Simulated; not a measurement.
# GePNH (sextet): one geometry, many settings, part 2 of 2

Gaussian basis; the settings change from run to run. The steps go on from the part before.

### 6 CCSD(T) on ROHF/cc-pVDZ

File in.yaml:

```yaml
crystal:
  periodic: [false, false, false]
  atoms:
    - {symbol: Ge, position_ang: [0.000000, -0.088165, 1.003333]}
    - {symbol: P, position_ang: [0.000000, 0.538146, -1.251469]}
    - {symbol: N, position_ang: [0.000000, -0.676259, -2.205119]}
    - {symbol: H, position_ang: [0.000000, -0.785688, -3.207505]}
basis:
  gaussian: {orbitals: cc-pVDZ}
magnetization: {spin_polarized: false, initial_magnetization: 5}
correlation: {method: ccsd_t, electrons: outside_noble_gas}
scf: {lower_state_search: off}
output: {forces: true}
```

The run is started by

```bash
$ dft run in.yaml --threads 1 --pin off --events-out ev --progress --plain --max-ram 2393MiB
```

Standard output:

```text
Functional definition: HF
  name "HF"
  cite "Fock, Z. Phys. 61, 126 (1930) doi:10.1007/BF01340294"
  parent pbe
  exchange = exact_x
  correlation = 0
these checks for a lower state are left out or cut short: starts, cluster_reference, orbital_swaps, neighbouring_geometries, increment
701 factors; integrals over basis functions are off by at most 1.3e-3 eV
mean field evaluation 1: about -67234.8207 eV, gradient 2.0e1 eV
mean field evaluation 2: about -67234.8282 eV, gradient 2.0e1 eV
mean field evaluation 4: about -67236.8221 eV, gradient 3.2e0 eV
mean field evaluation 8: about -67237.1246 eV, gradient 1.4e-1 eV
mean field -67237.12578789 eV, -2470.9187977442 hartree, gradient 8.8e-6 eV, S^2 8.750000; 0 other end points of the search recorded, 0 dependent functions left out
20 core orbitals not correlated: weight in the atoms' cores, before any rotation towards them, 1.000 or more for the frozen orbitals, at most 0.000 for the correlated occupied ones
reference -67237.12578789 eV, -2470.9187977442 hartree; 10, 5 occupied and 34, 39 virtual orbitals, 701 factors
second order -7.58659414 eV of doubles, -0.18169899 eV of singles
cycle   1  -8.32474840 eV  change   -5.5e-1 eV  update   1.0e-1
cycle   2  -8.66365805 eV  change   -3.4e-1 eV  update   4.2e-2
cycle   3  -8.77011510 eV  change   -1.1e-1 eV  update   3.2e-2
cycle   4  -8.78821490 eV  change   -1.8e-2 eV  update   1.7e-2
cycle   5  -8.79239762 eV  change   -4.2e-3 eV  update   9.3e-3
cycle   6  -8.79898767 eV  change   -6.6e-3 eV  update   6.1e-3
cycle   7  -8.80147531 eV  change   -2.5e-3 eV  update   3.4e-3
cycle   8  -8.80337311 eV  change   -1.9e-3 eV  update   1.3e-3
cycle   9  -8.80322919 eV  change    1.4e-4 eV  update   5.1e-4
cycle  10  -8.80318894 eV  change    4.0e-5 eV  update   1.7e-4
cycle  11  -8.80324497 eV  change   -5.6e-5 eV  update   7.5e-5
cycle  12  -8.80320523 eV  change    4.0e-5 eV  update   2.9e-5
cycle  13  -8.80320934 eV  change   -4.1e-6 eV  update   1.4e-5
cycle  14  -8.80320029 eV  change    9.0e-6 eV  update   6.4e-6
cycle  15  -8.80319910 eV  change    1.2e-6 eV  update   2.4e-6
cycle  16  -8.80320035 eV  change   -1.3e-6 eV  update   1.1e-6
cycle  17  -8.80320039 eV  change   -3.9e-8 eV  update   4.4e-7
cycle  18  -8.80320048 eV  change   -8.9e-8 eV  update   1.7e-7
cycle  19  -8.80320042 eV  change    5.9e-8 eV  update   9.1e-8
perturbative correction -0.31905061 eV, -0.0117248938 hartree
the calculation of the forces begins
mean field evaluation 16: about -67237.1258 eV, gradient 8.8e-6 eV
Total energy: -67246.24803892 eV, -2471.2540342864 hartree
Atom 0 at     0.000000    -0.088165     1.003333 Å, force     0.000000    -0.453750     0.435096 eV/Å
Atom 1 at     0.000000     0.538146    -1.251469 Å, force    -0.000000     5.280401     2.636343 eV/Å
Atom 2 at     0.000000    -0.676259    -2.205119 Å, force    -0.000000    -4.890126    -2.534792 eV/Å
Atom 3 at     0.000000    -0.785688    -3.207505 Å, force     0.000000     0.063475    -0.536647 eV/Å
Dipole moment:     0.000000    -0.065324    -0.332552 e Å
Checks for a lower state left out: starts, cluster_reference, orbital_swaps, neighbouring_geometries, increment
```

Run time: 11 s. Hardware: 1 thread of Arm Neoverse V2, shared host.

From the report: correlation -9.1223 eV; T1 0.045; largest double amplitude 0.06.

### 7 CCSD(T) on ROHF/cc-pVDZ

Changes to in.yaml since step 6:

```diff
@@ -11,2 +11,3 @@
 correlation: {method: ccsd_t, electrons: outside_noble_gas}
+accuracy: high
 scf: {lower_state_search: off}
```

The command is unchanged.

Standard output:

```text
Functional definition: HF
  name "HF"
  cite "Fock, Z. Phys. 61, 126 (1930) doi:10.1007/BF01340294"
  parent pbe
  exchange = exact_x
  correlation = 0
these checks for a lower state are left out or cut short: starts, cluster_reference, orbital_swaps, neighbouring_geometries, increment
1320 factors; integrals over basis functions are off by at most 4.4e-9 eV
mean field evaluation 1: about -67234.8177 eV, gradient 2.0e1 eV
mean field evaluation 2: about -67234.8278 eV, gradient 2.0e1 eV
mean field evaluation 4: about -67236.8218 eV, gradient 3.2e0 eV
mean field evaluation 8: about -67237.1242 eV, gradient 1.4e-1 eV
mean field evaluation 16: about -67237.1260 eV, gradient 6.1e-8 eV
mean field -67237.12597638 eV, -2470.9188046711 hartree, gradient 6.1e-8 eV, S^2 8.750000; 0 other end points of the search recorded, 0 dependent functions left out
20 core orbitals not correlated: weight in the atoms' cores, before any rotation towards them, 1.000 or more for the frozen orbitals, at most 0.000 for the correlated occupied ones
reference -67237.12597638 eV, -2470.9188046711 hartree; 10, 5 occupied and 34, 39 virtual orbitals, 1320 factors
second order -7.58660169 eV of doubles, -0.18169768 eV of singles
cycle   1  -8.32474315 eV  change   -5.5e-1 eV  update   1.0e-1
cycle   2  -8.66364885 eV  change   -3.4e-1 eV  update   4.2e-2
cycle   3  -8.77010540 eV  change   -1.1e-1 eV  update   3.2e-2
cycle   4  -8.78820420 eV  change   -1.8e-2 eV  update   1.7e-2
cycle   5  -8.79238742 eV  change   -4.2e-3 eV  update   9.3e-3
cycle   6  -8.79897718 eV  change   -6.6e-3 eV  update   6.1e-3
cycle   7  -8.80146413 eV  change   -2.5e-3 eV  update   3.4e-3
cycle   8  -8.80336260 eV  change   -1.9e-3 eV  update   1.3e-3
cycle   9  -8.80321847 eV  change    1.4e-4 eV  update   5.1e-4
cycle  10  -8.80317855 eV  change    4.0e-5 eV  update   1.7e-4
cycle  11  -8.80323438 eV  change   -5.6e-5 eV  update   7.5e-5
cycle  12  -8.80319473 eV  change    4.0e-5 eV  update   2.9e-5
cycle  13  -8.80319878 eV  change   -4.1e-6 eV  update   1.4e-5
cycle  14  -8.80318976 eV  change    9.0e-6 eV  update   6.4e-6
cycle  15  -8.80318871 eV  change    1.0e-6 eV  update   2.4e-6
cycle  16  -8.80318988 eV  change   -1.2e-6 eV  update   1.1e-6
cycle  17  -8.80318991 eV  change   -2.8e-8 eV  update   4.4e-7
cycle  18  -8.80318990 eV  change    1.5e-8 eV  update   1.6e-7
cycle  19  -8.80318983 eV  change    6.7e-8 eV  update   9.0e-8
cycle  20  -8.80318981 eV  change    2.5e-8 eV  update   4.7e-8
cycle  21  -8.80318970 eV  change    1.0e-7 eV  update   8.5e-8
cycle  22  -8.80318973 eV  change   -2.6e-8 eV  update   3.0e-8
cycle  23  -8.80318973 eV  change    3.4e-9 eV  update   1.1e-8
cycle  24  -8.80318973 eV  change   -8.1e-9 eV  update   5.2e-9
cycle  25  -8.80318974 eV  change   -3.0e-9 eV  update   2.0e-9
cycle  26  -8.80318974 eV  change   -1.6e-9 eV  update  9.1e-10
cycle  27  -8.80318974 eV  change  -8.0e-10 eV  update  3.7e-10
perturbative correction -0.31905046 eV, -0.0117248882 hartree
the calculation of the forces begins
Total energy: -67246.24821658 eV, -2471.2540408152 hartree
Atom 0 at     0.000000    -0.088165     1.003333 Å, force     0.000000    -0.453764     0.434998 eV/Å
Atom 1 at     0.000000     0.538146    -1.251469 Å, force    -0.000000     5.280365     2.636345 eV/Å
Atom 2 at     0.000000    -0.676259    -2.205119 Å, force     0.000000    -4.890054    -2.534697 eV/Å
Atom 3 at     0.000000    -0.785688    -3.207505 Å, force    -0.000000     0.063453    -0.536646 eV/Å
Dipole moment:    -0.000000    -0.065323    -0.332549 e Å
Checks for a lower state left out: starts, cluster_reference, orbital_swaps, neighbouring_geometries, increment
```

It took 27 s on 1 thread of Arm Neoverse V2, shared host; peak memory 0.37 GiB.

From the report: correlation -9.1222 eV; T1 0.045; largest double amplitude 0.06.

### 8 All runs side by side

```tsv
level	correlated	functions	energy (eV)	time
CASSCF(7,6)/6-31G		53	-67226.5031	0.48 s
MP2 on UHF/def2-SVP	outside noble gas	69	-67234.3318	13 s
BCCD(T)/cc-pVDZ (on B3LYP orbitals, relativity set)	outside noble gas	64	-67732.3385	4.4 s
BCCD(T) on ROHF/6-31G	outside noble gas	53	-67231.5235	17 s
CCSD(T) on ROHF/cc-pVDZ	outside noble gas	64	-67246.2480	11 s
CCSD(T) on ROHF/cc-pVDZ	outside noble gas	64	-67246.2482	27 s
```

### 9 What came out

What follows sums up all 2 parts.

```
quantity                          value
    runs                              6
quickest      CASSCF(7,6)/6-31G, 0.48 s
 slowest  CCSD(T) on ROHF/cc-pVDZ, 27 s
```

In words: Total energies in different bases, with other cores or another treatment of relativity can't be set against each other. 
